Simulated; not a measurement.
# MgS: under pressure, part 2 of 4

This session takes MgS and sets out to relax the cell, tighten the relaxation for response calculations and put it under pressure.

DFT LDA, scalar-relativistic, plane waves, PAW.

### Step 6. Relaxing to 0.001 eV/Å

The response runs start from a cell at rest, found with their own mesh and filling of the bands.

Contents of input.yaml:

```yaml
crystal:
  lattice:
    - [0.0, 2.7962255628, 2.7962255628]
    - [2.7962255628, 0.0, 2.7962255628]
    - [2.7962255628, 2.7962255628, 0.0]
  atoms:
    - { symbol: Mg, position: [0.0, 0.0, 0.0] }
    - { symbol: S, position: [0.75, 0.75, 0.75] }
basis:
  ecutwfc: 420
kpoints:
  mp_grid: { grid: [8, 8, 8] }
hamiltonian:
  xc: lda
scf:
  occupations: { method: fixed }
output:
  forces: true
  stress: true
  eigenvalues: true
relax:
  adjacent_minimum: "off"
  f_tol: 0.001
  max_steps: 60
  cell: { stress_tol: 0.01 }
```

Launch:

```sh
dft run input.yaml --threads 1 --pin off --max-ram 1228MiB --backend cpu --events-out ev --progress --plain --runs-dir out
```

Log:

```text
Warning: RAYON_NUM_THREADS=1 ignored (pool sized by the plan → 1); use --threads N
Engine: dft, aarch64-unknown-linux-gnu
Pseudopotentials: kind: paw
Pseudopotential: Mg, paw, valence charge 10, recommended cutoff 420 eV (normal), Mg.paw
Pseudopotential: S, paw, valence charge 6, recommended cutoff 420 eV (normal), S.paw
Functional definition: SPW92
  exchange = slater_x
  correlation = pw_c
Crystal: 2 atoms, lattice volume = 43.727 Å³
Basis set: ecut = 420 eV, 869 PW (Γ)
Bands: 12, of which v1, the nominal top of the filled ones, is band 8 counted from 1 (7 counted from 0)
Symmetry: 24 space group operations
Space group: F-43m (ITA 216), of the structure as read, at distance tolerance 3.5e-5 Å
k-points: 29 of 512 (time reversal used)
Non-local potential: Mg, projectors of the file, l = 0: 3, l = 1: 2, l = 2: 1
Non-local potential: S, projectors of the file, l = 0: 2, l = 1: 2, l = 2: 2
PAW form: soft (Blöchl's): semilocal exchange-correlation on the pseudo side does not see the compensation charge
PAW frozen core: Mg, regenerated for the run's functional, and the local potential with it (the file was generated under x = pbe(κ = 0.804, μ = 0.2195149727645171), c = pbe(β = 0.06672455060314922))
PAW frozen core: S, regenerated for the run's functional, and the local potential with it (the file was generated under x = pbe(κ = 0.804, μ = 0.2195149727645171), c = pbe(β = 0.06672455060314922))
PAW one-centre angular grid: Mg, 110 points (default); XC on 64 Gauss nodes
PAW one-centre angular grid: S, 110 points (default); XC on 64 Gauss nodes
Initial density: superposition of atomic densities (neutral atoms: chi_scale 0, normalization atom), corrected by the library's trained network
Initial wavefunctions: pseudopotential atomic-orbital guess
Functional: x = slater, c = lda
SCF iter   1: F=—  HF=-2774.012494 eV  |F-HF|=—  |Δ(HF+E_count)|=         —  Δρ=6.06e-3  dr2=1.12e-2  ethr=1.77e-3  ⟨swp⟩=5.0  Hψ=1889  notcnv=0  defer=54
preconditioner: auto → none  [insulator: Δε(μ)=3.316 eV  Ē_g=11.092 eV  n_scr=14 (ndim 8)  ℏωp=15.9 eV  f_vac=0.013  ε∞_Penn≈3.1]
SCF iter   2: F=—  HF=-2774.005522 eV  |F-HF|=—  |Δ(HF+E_count)|=   6.97e-3  Δρ=2.41e-3  dr2=1.31e-3  ethr=6.98e-5  ⟨swp⟩=3.0  Hψ=870  notcnv=0  defer=54
SCF iter   3: F=—  HF=-2774.004889 eV  |F-HF|=—  |Δ(HF+E_count)|=   6.33e-4  Δρ=4.10e-4  dr2=6.21e-5  ethr=8.19e-6  ⟨swp⟩=2.0  Hψ=642  notcnv=0  defer=54
SCF iter   4: F=—  HF=-2774.004869 eV  |F-HF|=—  |Δ(HF+E_count)|=   2.04e-5  Δρ=1.01e-4  dr2=3.25e-6  ethr=3.88e-7  ⟨swp⟩=2.0  Hψ=419  notcnv=0  defer=35
SCF iter   5: F=—  HF=-2774.004868 eV  |F-HF|=—  |Δ(HF+E_count)|=   9.27e-7  Δρ=1.41e-5  dr2=1.18e-7  ethr=2.03e-8  ⟨swp⟩=2.0  Hψ=464  notcnv=0  defer=32
SCF iter   6: F=-2774.004868 eV  HF=-2774.004868 eV  |F-HF|=4.53e-10  |Δ(HF+E_count)|=   1.71e-8  Δρ=3.03e-6  dr2=3.13e-9  ethr=6.25e-10  ⟨swp⟩=6.4  Hψ=1650  notcnv=0
SCF 1 converged in 6 iterations: F = -2774.004868 eV  dr2 = 3.13e-9
relax step   1: F+E_penalty+E_count = -2774.00486777 eV  Δ(F+E_penalty+E_count) = +0.000e0 eV  max|allowed force component| = 1.295e-16 eV/Å  Δτ_max = 0.0000 Å  P = +0.045 GPa  Ω = 43.727 Å³  (6 SCF iters, dr2 threshold 1.00e-7 eV, accepted)
Crystal: 2 atoms, lattice volume = 43.748 Å³
Initial density: handed on by an earlier stage of this run
Initial wavefunctions: those handed on with the density
iter 1 solved again at ethr=1.87e-9 eV; its pass at ethr=3.10e-3 eV (dr2=2.99e-7 eV) is discarded
SCF iter   1: F=—  HF=-2774.004871 eV  |F-HF|=—  |Δ(HF+E_count)|=         —  Δρ=1.90e-5  dr2=2.89e-7  ethr=1.87e-9  ⟨swp⟩=2.2  Hψ=2066  notcnv=0
preconditioner: auto → none  [insulator: Δε(μ)=3.366 eV  Ē_g=11.128 eV  n_scr=14 (ndim 8)  ℏωp=15.9 eV  f_vac=0.011  ε∞_Penn≈3.0]
SCF iter   2: F=—  HF=-2774.004871 eV  |F-HF|=—  |Δ(HF+E_count)|=   1.03e-7  Δρ=7.34e-6  dr2=3.09e-8  ethr=1.81e-9  ⟨swp⟩=2.2  Hψ=431  notcnv=0
SCF iter   3: F=-2774.004871 eV  HF=-2774.004871 eV  |F-HF|=1.34e-9  |Δ(HF+E_count)|=   9.31e-9  Δρ=2.36e-6  dr2=2.76e-9  ethr=3.20e-11  ⟨swp⟩=5.9  Hψ=1660  notcnv=0
SCF 2 converged in 3 iterations: F = -2774.004871 eV  dr2 = 2.76e-9
relax step   2: F+E_penalty+E_count = -2774.00487082 eV  Δ(F+E_penalty+E_count) = -3.053e-6 eV  max|allowed force component| = 5.609e-17 eV/Å  Δτ_max = 0.0000 Å  P = +0.016 GPa  Ω = 43.748 Å³  energy of the carried Pulay correction = -9.313e-7 eV  (3 SCF iters, dr2 threshold 5.13e-9 eV, accepted)
Crystal: 2 atoms, lattice volume = 43.759 Å³
iter 1 solved again at ethr=7.36e-10 eV; its pass at ethr=3.10e-3 eV (dr2=1.18e-7 eV) is discarded
SCF iter   1: F=—  HF=-2774.004871 eV  |F-HF|=—  |Δ(HF+E_count)|=         —  Δρ=1.18e-5  dr2=1.13e-7  ethr=7.36e-10  ⟨swp⟩=2.9  Hψ=2174  notcnv=0
preconditioner: auto → none  [insulator: Δε(μ)=3.365 eV  Ē_g=11.127 eV  n_scr=14 (ndim 8)  ℏωp=15.9 eV  f_vac=0.011  ε∞_Penn≈3.0]
SCF iter   2: F=—  HF=-2774.004871 eV  |F-HF|=—  |Δ(HF+E_count)|=   3.80e-8  Δρ=4.52e-6  dr2=1.12e-8  ethr=7.06e-10  ⟨swp⟩=2.1  Hψ=433  notcnv=0
SCF iter   3: F=—  HF=-2774.004871 eV  |F-HF|=—  |Δ(HF+E_count)|=   3.10e-9  Δρ=1.61e-6  dr2=1.21e-9  ethr=6.99e-11  ⟨swp⟩=2.3  Hψ=452  notcnv=0
SCF iter   4: F=-2774.004871 eV  HF=-2774.004871 eV  |F-HF|=1.36e-12  |Δ(HF+E_count)|=  2.43e-10  Δρ=3.28e-7  dr2=2.47e-11  ethr=3.92e-12  ⟨swp⟩=4.4  Hψ=1108  notcnv=0
SCF 3 converged in 4 iterations: F = -2774.004871 eV  dr2 = 2.47e-11
relax step   3: F+E_penalty+E_count = -2774.00487087 eV  Δ(F+E_penalty+E_count) = -5.083e-8 eV  max|allowed force component| = 4.279e-17 eV/Å  Δτ_max = 0.0000 Å  P = -0.000 GPa  Ω = 43.759 Å³  energy of the carried Pulay correction = -1.432e-6 eV  (4 SCF iters, dr2 threshold 6.27e-10 eV, accepted)
Initial wavefunctions: pseudopotential atomic-orbital guess (no wavefunctions were taken with the density)
iter 1 solved again at ethr=2.53e-6 eV; its pass at ethr=3.10e-3 eV (dr2=4.04e-4 eV) is discarded
SCF iter   1: F=—  HF=-2774.004871 eV  |F-HF|=—  |Δ(HF+E_count)|=         —  Δρ=2.93e-6  dr2=1.38e-9  ethr=2.53e-6  ⟨swp⟩=2.4  Hψ=2685  notcnv=0  defer=53
eigensolver tolerance schedule: the retry pair's looser diagonalisation over-reported the residual by 293276.25 of it (diagonalisation noise at an unbounded share of the residual, at the tolerance the schedule requests for it); recorded, not acted on — ethr = c·dr2/N_el stays at c = 1.0e-1
SCF iter   2: F=—  HF=-2774.004871 eV  |F-HF|=—  |Δ(HF+E_count)|=   3.36e-7  Δρ=1.87e-6  dr2=6.39e-10  ethr=8.61e-12  ⟨swp⟩=4.0  Hψ=860  notcnv=0  defer=51
SCF iter   3: F=—  HF=-2774.004871 eV  |F-HF|=—  |Δ(HF+E_count)|=  1.12e-10  Δρ=1.23e-6  dr2=2.63e-10  ethr=4.00e-12  ⟨swp⟩=1.0  Hψ=348  notcnv=0  defer=51
SCF iter   4: F=—  HF=-2774.004871 eV  |F-HF|=—  |Δ(HF+E_count)|=  3.64e-11  Δρ=6.11e-7  dr2=6.24e-11  ethr=1.64e-12  ⟨swp⟩=1.0  Hψ=348  notcnv=0  defer=51
SCF iter   5: F=—  HF=-2774.004871 eV  |F-HF|=—  |Δ(HF+E_count)|=  6.37e-12  Δρ=2.55e-7  dr2=1.07e-11  ethr=3.90e-13 (applied; sched 1.00e-12)  ⟨swp⟩=1.0  Hψ=348  notcnv=0  defer=51
SCF iter   6: F=—  HF=-2774.004871 eV  |F-HF|=—  |Δ(HF+E_count)|=  9.09e-13  Δρ=1.75e-7  dr2=4.93e-12  ethr=6.72e-14 (applied; sched 1.00e-12)  ⟨swp⟩=1.0  Hψ=348  notcnv=0  defer=51
SCF iter   7: F=—  HF=-2774.004871 eV  |F-HF|=—  |Δ(HF+E_count)|=  9.09e-13  Δρ=9.43e-8  dr2=1.44e-12  ethr=3.08e-14 (applied; sched 1.00e-12)  ⟨swp⟩=1.0  Hψ=348  notcnv=0  defer=51
SCF iter   8: F=-2774.004871 eV  HF=-2774.004871 eV  |F-HF|=0.00e0  |Δ(HF+E_count)|=  9.09e-13  Δρ=3.99e-8  dr2=2.62e-13  ethr=1.00e-12  ⟨swp⟩=6.5  Hψ=1602  notcnv=0
SCF 4 converged in 8 iterations: F = -2774.004871 eV  dr2 = 2.62e-13
relax step   4: F+E_penalty+E_count = -2774.00487087 eV  Δ(F+E_penalty+E_count) = +1.728e-11 eV  max|allowed force component| = 2.429e-17 eV/Å  Δτ_max = 0.0000 Å  P = -0.000 GPa  Ω = 43.759 Å³  stress off target by 1.96e-5 GPa  SCF on the basis re-selected at this cell (its energy is not comparable with the rows above)  (8 SCF iters)
basis re-selected at this cell: Δ(F+E_penalty+E_count) = +1.728e-11 eV, ΔP = +0.000 GPa vs the last step (what re-selecting the basis moved, of the pressure what is left beyond the Pulay correction that the steps carried, after the strain that the cell walked since its last selection, with what the two solves' SCF thresholds leave and, on support functions, any second-order correction that the steps lacked; it is no measure of the basis error at this ecutwfc). This SCF's stress stands 1.96e-5 GPa from its target on what of the cell is left free (relax.cell.stress_tol is 1.00e-2 GPa) and its largest allowed force component is 2.43e-17 eV/Å (relax.f_tol is 1.00e-3 eV/Å): within both
SCF converged after 8 iterations
Free energy (F): -2774.004871 eV
Harris-Foulkes:  -2774.004871 eV  (|F-HF|=0.00e0)
Internal energy: -2774.004871 eV  (E = F + TS)
E sigma→0 (E₀):  -2774.004871 eV
Fermi energy:    3.225693 eV
--- Per-component energies (eV) ---
  E_band       = -366.702920
  E_kinetic    = 185.155581
  E_local      = -1867.917175  (includes V_loc(G=0)·N_el)
  E_nonlocal   = 125.514208
  E_hartree    = 675.453352
  E_xc         = -126.111102
  E_vxc        = -126.549819  (∫ρ·V_xc dr)
  E_paw        = -839.981167  (= ΣΔE_a)
  E_vpaw       = -33.812411  (= ΣTr[D̂ρ^β])
  E_aug_tail   = 0.000002  (compensation charges beyond the density's cutoff)
  E_ewald      = -926.422246
  E_core_change = 0.303677  (= ΣΔE_core)
  E_smearing   = -0.000000  (= −TS)
  E_closure    = -0.000000  (closes the sum)
  Σ components = -2774.004871   (vs F -2774.004871, Δ=0.00e0)
--- Forces (eV/Å), atoms counted from 1 ---
  atom   1  Mg     0.00000000     0.00000000     0.00000000
  atom   2  S      0.00000000    -0.00000000    -0.00000000
  max |Σ_I F_I| component: 2.54e-17 eV/Å
--- Stress (GPa, compression-positive) ---
       -0.000020      -0.000000      -0.000000
       -0.000000      -0.000020       0.000000
       -0.000000       0.000000      -0.000020
  P = ⅓ Tr σ = -0.0000 GPa (-0.000 kbar)
--- Band table (eV; the first three rows and the last of 29) ---
  k-point 0: bands = ["-69.7501", "-37.1786", "-37.1786", "-37.1786", "-8.1517", "3.2257", "3.2257", "3.2257", "6.5909", "11.0564", "11.0564", "11.0564"]
  k-point 1: bands = ["-69.7501", "-37.1791", "-37.1787", "-37.1787", "-8.0552", "2.4937", "3.1693", "3.1693", "7.2813", "10.8731", "11.2393", "11.2393"]
  k-point 2: bands = ["-69.7501", "-37.1802", "-37.1788", "-37.1788", "-7.8042", "1.2512", "3.0425", "3.0425", "8.1226", "10.9493", "11.2672", "11.2672"]
  k-point 28: bands = ["-69.7500", "-37.1811", "-37.1804", "-37.1798", "-7.1341", "0.7984", "1.2523", "1.7952", "8.5892", "11.1686", "11.2565", "11.6716"]
--- Relaxed structure (3 steps of the walk, 3 accepted, 1 SCFs on fresh bases) ---
  F+E_penalty+E_count = -2774.00487087 eV   max|allowed force component| = 2.429e-17 eV/Å   (the final SCF, on the basis selected at the relaxed cell)
  cell:  # Å, volume = 43.7589 Å³
    - [-3.057223219737354e-34, 2.79691148019937, 2.79691148019937]
    - [2.79691148019937, 4.7896497109218544e-33, 2.79691148019937]
    - [2.79691148019937, 2.79691148019937, 2.8534083384215302e-33]
  atoms:
    - { symbol: Mg, position: [3.788183197754219e-34, -8.265126976918296e-34, -4.132563488459148e-34] }
    - { symbol: S, position: [0.7499999999999999, 0.7499999999999999, 0.7499999999999999] }
```

It took 11 s on 1 thread of an Arm CPU, shared host; peak memory 0.28 GiB.

The steps of the relaxation:

```
step  energy from step 1 (eV/cell)  largest force component (eV/Å)  pressure (GPa)  volume (Å³)
   1                        0.0000                          0.0000            0.05        43.73
   2                        0.0000                          0.0000            0.02        43.75
   3                        0.0000                          0.0000            0.00        43.76
   4                        0.0000                          0.0000            0.00        43.76
```

Step 1 is the start. Step 4 repeats the geometry before it on a plane-wave basis chosen anew for that cell, so its energy need not be comparable with the rows above.

Lengths and angles in the start's conventional setting:

|  | before | after | change |
| --- | --- | --- | --- |
| a (Å) | 5.592 | 5.594 | 0.0 % |
| b (Å) | 5.592 | 5.594 | 0.0 % |
| c (Å) | 5.592 | 5.594 | 0.0 % |
| volume (Å³/atom) | 21.86 | 21.88 | +0.1 % |
| shortest distance (Å) | 2.422 | 2.422 | 0.0 % |
| space group (0.01 Å) | F-43m | F-43m | same |

Forces and stress were held to the start's 24 operations: a distortion of lower symmetry was not tested.

(Continued in part 3 of 4.)

Hardware for the timed run behind this: one thread of Arm Neoverse N1. The machine was shared with other jobs. The program was a development build.
